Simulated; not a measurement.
**NaSrTiBiO6: densities and their differences**

For NaSrTiBiO6 at its listed geometry, this session asks how the density differs from that of free atoms, which states sit where, how the functional moves the density, where an added electron goes and how the density follows a moved atom.

Method: DFT PBE+U, scalar-relativistic, plane waves, PAW.

## 1. The structure to begin with

Symmetry: F-43m, No. 216, cubic system. The conventional cell has a = 8.125 Å, b = 8.125 Å, c = 8.125 Å, α = 90.00°, β = 90.00°, γ = 90.00°. Na (site symmetry -43m) has 12 O at 2.87 Å as nearest neighbours. Sr (site symmetry -43m) is surrounded by 12 O at 2.87 Å. Around Ti (site symmetry -43m) lie 6 O at 1.96 Å. Bi (site symmetry -43m) has 6 O at 2.10 Å as nearest neighbours. Around O (site symmetry 2mm) lie 1 Ti at 1.96 Å and 1 Bi at 2.10 Å.

Structure file:

```
CELL_PARAMETERS angstrom
0.00000 4.06271 4.06271
4.06271 0.00000 4.06271
4.06271 4.06271 0.00000
ATOMIC_POSITIONS crystal
Na 0.25000 0.25000 0.25000
Sr 0.75000 0.75000 0.75000
Ti 0.50000 0.50000 0.50000
Bi 0.00000 0.00000 0.00000
O 0.74134 0.25866 0.25866
O 0.25866 0.74134 0.74134
O 0.74134 0.74134 0.25866
O 0.25866 0.25866 0.74134
O 0.25866 0.74134 0.25866
O 0.74134 0.25866 0.74134
```

The structure comes from the Materials Project (structure only).

## 2. The base run

Input file input.yaml:

```yaml
crystal:
  lattice:
    - [0.0, 4.06270878, 4.06270878]
    - [4.06270878, 0.0, 4.06270878]
    - [4.06270878, 4.06270878, 0.0]
  atoms:
    - { symbol: Na, position: [0.25, 0.25, 0.25] }
    - { symbol: Sr, position: [0.75, 0.75, 0.75] }
    - { symbol: Ti, position: [0.5, 0.5, 0.5] }
    - { symbol: Bi, position: [0.0, 0.0, 0.0] }
    - { symbol: O, position: [0.74133935, 0.25866065, 0.25866065] }
    - { symbol: O, position: [0.25866065, 0.74133935, 0.74133935] }
    - { symbol: O, position: [0.74133935, 0.74133935, 0.25866065] }
    - { symbol: O, position: [0.25866065, 0.25866065, 0.74133935] }
    - { symbol: O, position: [0.25866065, 0.74133935, 0.25866065] }
    - { symbol: O, position: [0.74133935, 0.25866065, 0.74133935] }
basis:
  ecutwfc: 420
  fft_grid_basis: typed
kpoints:
  mp_grid: { grid: [6, 6, 6] }
hamiltonian:
  xc: pbe
  hubbard: { sites: [{ species: Ti, l: d, u_eff: 4.0 }] }
scf:
  occupations: { method: gaussian, width: 0.05 }
output:
  forces: true
  stress: true
  eigenvalues: true
  bader: true
  write_density: true
  volumetric_format: npy
  elf: true
```

The run is started by

```
$ dft run input.yaml --threads 2 --pin off --max-ram 4096MiB --backend cpu --events-out ev --progress --plain --runs-dir out
```

What it wrote, cut to the lines that bear on the results:

```text
Warning: RAYON_NUM_THREADS=2 ignored (pool sized by the plan → 2); use --threads N
Na: projections on atomic orbitals take those of the free atom [He] 2s2 2p6 3s1, of charge +0.00 (hamiltonian.pseudopotentials.projection_atoms); the dataset's partial waves leave at most 1.8e-8 of an orbital's norm unspanned inside its sphere
Sr: projections on atomic orbitals take those of the free atom [Ar 3d10] 4s2 4p6 5s2, of charge +0.00 (hamiltonian.pseudopotentials.projection_atoms); the dataset's partial waves leave at most 2.8e-6 of an orbital's norm unspanned inside its sphere
Ti: projections on atomic orbitals take those of the free atom [Ne] 3s2 3p6 3d2 4s2, of charge +0.00 (hamiltonian.pseudopotentials.projection_atoms); the dataset's partial waves leave at most 4.1e-7 of an orbital's norm unspanned inside its sphere
Bi: projections on atomic orbitals take those of the free atom [Xe 4f14] 5d10 6s2 6p3, of charge +0.00 (hamiltonian.pseudopotentials.projection_atoms); the dataset's partial waves leave at most 4.7e-5 of an orbital's norm unspanned inside its sphere
O: projections on atomic orbitals take those of the free atom [He] 2s2 2p4, of charge +0.00 (hamiltonian.pseudopotentials.projection_atoms); the dataset's partial waves leave at most 1.9e-8 of an orbital's norm unspanned inside its sphere
[...]
Pseudopotentials: kind: paw
Pseudopotential: Na, paw, valence charge 9, recommended cutoff 420 eV (normal), Na.paw
[...]
SCF iter  10: F=-23333.544871 eV  HF=-23333.544871 eV  |F-HF|=6.13e-9  |Δ(HF+E_count)|=   7.17e-8  Δρ=2.66e-6  dr2=1.54e-8  ethr=1.22e-10  ⟨swp⟩=14.2  Hψ=4273  notcnv=0
[...]
SCF converged after 10 iterations
Free energy (F): -23333.544871 eV
[...]
E sigma→0 (E₀):  -23333.544871 eV
Fermi energy:    8.257594 eV
[...]
--- Forces (eV/Å), atoms counted from 1 ---
  atom   1  Na     0.00000000    -0.00000000     0.00000000
  atom   2  Sr     0.00000000    -0.00000000     0.00000000
  atom   3  Ti     0.00000000    -0.00000000     0.00000000
  atom   4  Bi    -0.00000000     0.00000000     0.00000000
  atom   5  O     -0.27772217     0.00000000     0.00000000
  atom   6  O      0.27772217    -0.00000000    -0.00000000
  atom   7  O      0.00000000     0.00000000     0.27772217
  atom   8  O     -0.00000000     0.00000000    -0.27772217
[...]
--- Stress (GPa, compression-positive) ---
       -0.897398       0.000000      -0.000000
       -0.000000      -0.897398       0.000000
       -0.000000       0.000000      -0.897398
  P = ⅓ Tr σ = -0.8974 GPa (-8.974 kbar)
--- Band table (eV; the first three rows and the last of 16) ---
[...]
Occupation matrices written to <dir>
--- Bader charges: 10 sites ---
  site symbol  charge [e]  shift [e]
     0     Na      0.8964     0.0000
     1     Sr      1.6197     0.0000
     2     Ti      2.3855     0.0035
     3     Bi      2.5049     0.0050
     4      O     -1.2344     0.0014
     5      O     -1.2344     0.0014
     6      O     -1.2344     0.0014
     7      O     -1.2344     0.0014
     8      O     -1.2344     0.0014
     9      O     -1.2344     0.0014
  estimated error of the sums over rays = 4.5e-4 e
```

Run time: 72 s. Hardware: 2 threads of Arm Neoverse N1, shared host; peak memory 0.54 GiB.

## 3. The fields of the base run

Axes a, b and c in the maps are those of this run's conventional cell (a, b, c = 8.125, 8.125, 8.125 Å).

Density in a lattice plane of the grid's cell (edges 8.13 and 8.13 Å, at 0.000 of the third edge), which holds Ti and Bi and O.

Ten even steps from ' ' (0.02 e/Å³) to '@' (9.96 e/Å³):
```
++==..    ::==--..  ..==##==..  ..--==::    ..==
....                    ..                    ..
                        ..                      
--::                  --++--                  ::
##++..              ..++##++..              ..++
++--                  ::--::                  --
..                                              
..                    ......                    
##==..  ..--==::    ..==++==..    ::==--..  ..==
@@%%::  ::++##==..  ::**%%**::  ..==##++::  ::%%
##==..  ..--==::    ..==++==..    ::==--..  ..==
..                    ......                    
..                                              
++--                  ::--::                  --
##++..              ..++##++..              ..++
--::                  --++--                  ::
                        ..                      
....                    ..                    ..
++==..    ::==--..  ..==##==..  ..--==::    ..==
%%**::  ..==##++::  ::%%@@%%::  ::++##==..  ::**
```
Columns run along the first of these edges and rows up along the second, over one cell in 24 and 20 even steps from the bottom left corner. Atoms in the plane (fractional): Ti at (0.00, 0.50), Ti at (0.50, 0.00), Bi at (0.00, 0.00), Bi at (0.50, 0.50), O at (0.26, 0.00), O at (0.76, 0.50), O at (0.24, 0.50), O at (0.74, 0.00), O at (0.00, 0.26), O at (0.50, 0.76), O at (0.00, 0.74), O at (0.50, 0.24).

ELF in the same plane.

Ten even steps from ' ' (0.00) to '@' (0.83):
```
..::==--**@@@@@@@@::==##**##==::@@@@@@@@**--==::
------..--##@@%%++..  ::--::  ..++%%@@##--..----
++==--..  ::==::....++######++..  ::==::  ..--==
%%@@%%==..      ..++@@@@##@@@@++..      ..==%%@@
--%%@@##::      ::##@@%%--%%@@##::      ::##@@%%
##@@@@++..      ..==%%@@%%@@%%==..      ..++@@@@
####++....::==::  ..--==++==--..  ::==::  ..++##
--::  ..++%%@@##--..----------..--##@@%%++..  ::
**##==::@@@@@@@@**--==::..::==--**@@@@@@@@::==##
  ==**--@@**--####----  ::  ----####--**@@--**==
**##==::@@@@@@@@**--==::..::==--**@@@@@@@@::==##
--::  ..++%%@@##--..----------..--##@@%%++..  ::
####++..  ::==::  ..--==++==--..  ::==::....++##
##@@@@++..      ..==%%@@%%@@%%==..      ..++@@@@
--%%@@##::      ::##@@%%--%%@@##::      ::##@@%%
%%@@%%==..      ..++@@@@##@@@@++..      ..==%%@@
++==--..  ::==::  ..++######++....::==::  ..--==
------..--##@@%%++..  ::--::  ..++%%@@##--..----
..::==--**@@@@@@@@::==##**##==::@@@@@@@@**--==::
::  ----####--**@@--**==  ==**--@@**--####----  
```
Columns run along the first of these edges and rows up along the second, over one cell in 24 and 20 even steps from the bottom left corner. Atoms in the plane (fractional): Ti at (0.00, 0.50), Ti at (0.50, 0.00), Bi at (0.00, 0.00), Bi at (0.50, 0.50), O at (0.26, 0.00), O at (0.76, 0.50), O at (0.24, 0.50), O at (0.74, 0.00), O at (0.00, 0.26), O at (0.50, 0.76), O at (0.00, 0.74), O at (0.50, 0.24).

Both are smooth fields of the valence electrons: close to the nuclei they are not physical.

The highest ELF values outside the cores: 0.85 beside O, off the lines to its neighbours, 0.6 Å from O.

The reference for the deformation density is the superposition of neutral spherical atoms (taken from a run stopped after its first cycle, not shown).

Deformation density: the crystal less neutral atoms. These are valence pseudo-densities (PAW): inside the atomic spheres they are not the true ones.

Deformation density in a lattice plane of the grid's cell (edges 5.75 and 5.75 Å, at 0.250 of the third edge), which holds Na and O.

Ten even steps from '0' (-136.77 × 10⁻³ e/Å³) to '9' (285.37 × 10⁻³ e/Å³):
```
123333332222333333211001
124455543222334555432100
134556764332345676554211
124532896432235797135421
123540067643234676004532
223456886653223565687643
222345797654222356798643
322234556554211234555543
322223344433221122344433
222222233332222222223333
222222222222233444332222
222222222222334666543222
222222222222345666764332
222222222222335796696433
222222222222234687078643
322222222222233466105643
322222222222222345545543
222222222222222233455443
222222222222222222233322
122333222222233322111111
```
Columns run along the first of these edges and rows up along the second, over one cell in 24 and 20 even steps from the bottom left corner. Atoms in the plane (fractional): Na at (0.25, 0.25), O at (0.74, 0.26), O at (0.26, 0.74), O at (0.74, 0.74).

**What does the deformation density say about the bonding?**

O–Ti (1.96 Å): Δρ is +0.08 e/Å³ at the midpoint.
Bi–O (2.10 Å): Δρ is about zero at the midpoint, with little build-up between the atoms.
Na–O (2.87 Å): Δρ is −0.01 e/Å³ at the midpoint: little charge gathers at the midpoint.
Outside the cores the largest gain is 0.18 e/Å³, at the edge of the O core regions, and the largest loss 0.14 e/Å³, at the edge of the Bi core regions.
The rearranged charge, half the integral of |Δρ|, is about 0.28 e an atom.
Bader charges: Na +0.90, Sr +1.62, Ti +2.38, Bi +2.50 and O −1.23 e.

## 4. Densities by energy window

The windows are set from the levels of the base run, in eV from its Fermi level.

Edit input.yaml of step 2 so:

```diff
@@ -26,9 +26,28 @@
   occupations: { method: gaussian, width: 0.05 }
+  n_extra_bands: 10
 output:
   forces: true
-  stress: true
+  stress: false
   eigenvalues: true
-  bader: true
-  write_density: true
+  bader: false
+  write_density: false
   volumetric_format: npy
-  elf: true
+  band_densities:
+    - { e_range: [-0.92, -0.31] }
+    - { e_range: [0.31, 0.92] }
+    - { e_range: [-5.57, -3.81] }
+    - { e_range: [-3.81, -2.07] }
+    - { e_range: [2.86, 3.49] }
+    - { e_range: [0.29, 2.38] }
+    - { e_range: [-5.58, -0.29] }
+  dos:
+    e_range: [-30, 8]
+    de: 0.02
+    method: { smearing: { sigma: 0.03, scheme: gaussian } }
+    projected: { site_lists: { Bi: [Bi], Na: [Na], O: [O], Sr: [Sr], Ti: [Ti] } }
+checkpoint:
+  read: start.run
+  write: ck
+  compress: false
+  write_wavefunctions: false
+  write_every: 100000
```

The run is started by

```
$ dft run input.yaml --threads 2 --pin off --max-ram 4096MiB --backend cpu --events-out ev --progress --plain --runs-dir out
```

What it wrote, cut to the lines that bear on the results:

```text
Warning: RAYON_NUM_THREADS=2 ignored (pool sized by the plan → 2); use --threads N
Na: projections on atomic orbitals take those of the free atom [He] 2s2 2p6 3s1, of charge +0.00 (hamiltonian.pseudopotentials.projection_atoms); the dataset's partial waves leave at most 1.8e-8 of an orbital's norm unspanned inside its sphere
Sr: projections on atomic orbitals take those of the free atom [Ar 3d10] 4s2 4p6 5s2, of charge +0.00 (hamiltonian.pseudopotentials.projection_atoms); the dataset's partial waves leave at most 2.8e-6 of an orbital's norm unspanned inside its sphere
Ti: projections on atomic orbitals take those of the free atom [Ne] 3s2 3p6 3d2 4s2, of charge +0.00 (hamiltonian.pseudopotentials.projection_atoms); the dataset's partial waves leave at most 4.1e-7 of an orbital's norm unspanned inside its sphere
[...]
  atom   5  O     -0.27771507     0.00000000    -0.00000000
  atom   6  O      0.27771507    -0.00000000     0.00000000
  atom   7  O      0.00000000    -0.00000000     0.27771507
  atom   8  O     -0.00000000     0.00000000    -0.27771507
[...]
--- Band table (eV; the first three rows and the last of 16) ---
[...]
Occupation matrices written to <dir>
--- Band densities, each state counted as filled ---
  window                                       electrons  max residual (eV)  cut levels
  e_range: [-0.92, -0.31]                       3.388889             2.3e-6           0
  e_range: [0.31, 0.92]                         0.416667             1.4e-4           0
  e_range: [-5.57, -3.81]                       6.027778             1.6e-6           0
  e_range: [-3.81, -2.07]                      12.388889             1.8e-6           0
  e_range: [2.86, 3.49]                         6.000000             1.9e-4           0
  e_range: [0.29, 2.38]                         2.000000             1.5e-4           0
  e_range: [-5.58, -0.29]                      34.000000             2.3e-6           0
```

It took 13 s on 2 threads of Arm Neoverse N1, shared host; peak memory 0.49 GiB.

```tsv
window (eV from the valence-band maximum)	what it holds	electrons a cell	main Löwdin character
−5.3 to 0.0 eV	the whole upper valence band	34.00	O 2p (90 %)
−5.2 to −3.5 eV	the lower third of the upper valence band	6.03	O 2p (70 %) and Bi 6p (15 %)
−3.5 to −1.7 eV	the middle third of the upper valence band	12.39	O 2p (85 %) and Ti 3d (10 %)
−0.6 to 0.0 eV	the top of the valence band	3.39	O 2p (over 95 %)
+0.6 to +2.7 eV	a separate group of bands	2.00	O 2p (50 %), Bi 6s (25 %) and Ti 3d (15 %)
+0.6 to +1.2 eV	the bottom of the conduction band	0.42	O 2p (40 %), Ti 3d (25 %) and Bi 6s (25 %)
+3.2 to +3.8 eV	a separate group of bands	6.00	Ti 3d (80 %) and O 2p (15 %)
```

Density of the top of the valence band, scaled to one electron a cell, in a lattice plane of the grid's cell (edges 5.75 and 5.75 Å, at 0.250 of the third edge), which holds Na and O.

Ten even steps from ' ' (-0.01 × 10⁻³ per Å³) to '@' (251.46 × 10⁻³ per Å³):
```
                                                
        ......                ....              
        ..====::            ..::==--..          
        ..==@@##::            ::##%%--          
        ..--****--..          ..--****--..      
        ..==@@##::                ::**@@**..    
          ..==**--..                ::++++::    
            ......                    ......    
                                                
                                                
                                                
                                                
                            ..::::..::..        
                            ..--**++****--      
                              ::**@@**@@**::    
                                ::==----==::    
                                  ....  ....    
                                                
                                                
                                                
```
Columns run along the first of these edges and rows up along the second, over one cell in 24 and 20 even steps from the bottom left corner. Atoms in the plane (fractional): Na at (0.25, 0.25), O at (0.74, 0.26), O at (0.26, 0.74), O at (0.74, 0.74).

Projected on a minimal set of atomic orbitals (Löwdin), they are O 2p (over 95 %). In space (atomic cells sized by Bader volumes) the density divides as O over 95 %, Bi little, Sr little, Na little and Ti little. It nearly vanishes midway along O–Ti contacts. It nearly vanishes midway along Bi–O contacts. The states are tightly held on the atoms.

## 5. The same cell with PBE

Edit input.yaml of step 2 so:

```diff
@@ -23,3 +23,2 @@
   xc: pbe
-  hubbard: { sites: [{ species: Ti, l: d, u_eff: 4.0 }] }
 scf:
@@ -33,2 +32 @@
   volumetric_format: npy
-  elf: true
```

The run is started by

```
$ dft run input.yaml --threads 2 --pin off --max-ram 4096MiB --backend cpu --events-out ev --progress --plain --runs-dir out
```

What it wrote, cut to the lines that bear on the results:

```text
Warning: RAYON_NUM_THREADS=2 ignored (pool sized by the plan → 2); use --threads N
[...]
[... 2 set-up lines as earlier in the session ...]
Pseudopotential: Sr, paw, valence charge 10, recommended cutoff 420 eV (normal), Sr.paw
Pseudopotential: Ti, paw, valence charge 12, recommended cutoff 420 eV (normal), Ti.paw
Pseudopotential: Bi, paw, valence charge 15, recommended cutoff 420 eV (normal), Bi.paw
Pseudopotential: O, paw, valence charge 6, recommended cutoff 420 eV (normal), O.paw
Functional definition: PBE
[...]
Crystal: 10 atoms, lattice volume = 134.115 Å³
Basis set: ecut = 420 eV, 2685 PW (Γ), exchange–correlation on 80×80×80 points (8 copies of the dense FFT grid, shifted against one another)
Bands: 51, of which v1, the nominal top of the filled ones, is band 41 counted from 1 (40 counted from 0)
[...]
  atom   4  Bi    -0.00000000    -0.00000000    -0.00000000
  atom   5  O     -0.12512530     0.00000000     0.00000000
  atom   6  O      0.12512530    -0.00000000    -0.00000000
  atom   7  O      0.00000000    -0.00000000     0.12512530
  atom   8  O     -0.00000000     0.00000000    -0.12512530
[...]
--- Stress (GPa, compression-positive) ---
       -1.383288      -0.000000      -0.000000
        0.000000      -1.383288       0.000000
        0.000000       0.000000      -1.383288
  P = ⅓ Tr σ = -1.3833 GPa (-13.833 kbar)
--- Band table (eV; the first three rows and the last of 16) ---
[...]
--- Bader charges: 10 sites ---
  site symbol  charge [e]  shift [e]
     0     Na      0.8969     0.0000
     1     Sr      1.6219     0.0000
     2     Ti      2.2598     0.0034
     3     Bi      2.4951     0.0050
     4      O     -1.2123     0.0014
     5      O     -1.2123     0.0014
     6      O     -1.2123     0.0014
     7      O     -1.2123     0.0014
     8      O     -1.2123     0.0014
     9      O     -1.2123     0.0014
  estimated error of the sums over rays = 5.2e-4 e
```

Wall time 64 s (2 threads of Arm Neoverse N1, shared host); peak memory 0.43 GiB.

Density with PBE less that of the base run, valid outside the PAW spheres.

The difference in a lattice plane of the grid's cell (edges 5.75 and 5.75 Å, at 0.250 of the third edge), which holds Na and O.

Ten even steps from ' ' (-13.16 × 10⁻³ e/Å³) to '@' (5.94 × 10⁻³ e/Å³):
```
##************************************##########
##******++++++++************++++++******########
######****--::==++**********++----==**##########
##****##%%##    --++**####**++--  ..%%%%##****##
********##%%++::::==++**##**++==::::++%%##******
********++--  ..==--==**####**++====::  ::++****
**********++::..::--==**%%@@%%##++==--..::==++**
************++======++**%%@@@@@@##**++====++++**
****************++****####@@@@@@%%##************
**********************######%%%%%%######********
**********************####**********************
****************************++======++**********
****************************++----==--==++******
****************************++--  ::::  --++****
****************************++==..  ++  ..==++**
******************************++====%%%%====++**
**************************************####******
****************************************##******
************************************************
**************************************##########
```
Columns run along the first of these edges and rows up along the second, over one cell in 24 and 20 even steps from the bottom left corner. Atoms in the plane (fractional): Na at (0.25, 0.25), O at (0.74, 0.26), O at (0.26, 0.74), O at (0.74, 0.74).

**What differs between the two levels of theory?**

- PBE has more density at the edge of the Ti core regions (up to 0.01 e/Å³) and less at the edge of the O core regions (by 0.009 e/Å³).
- Bader charges are Na +0.90, Sr +1.62, Ti +2.38, Bi +2.50 and O −1.23 e with PBE+U and Na +0.90, Sr +1.62, Ti +2.26, Bi +2.50 and O −1.21 e with PBE.
- The gap on the mesh is 0.64 eV with PBE+U and 0.69 eV with PBE.

[end of part 1 of 2]
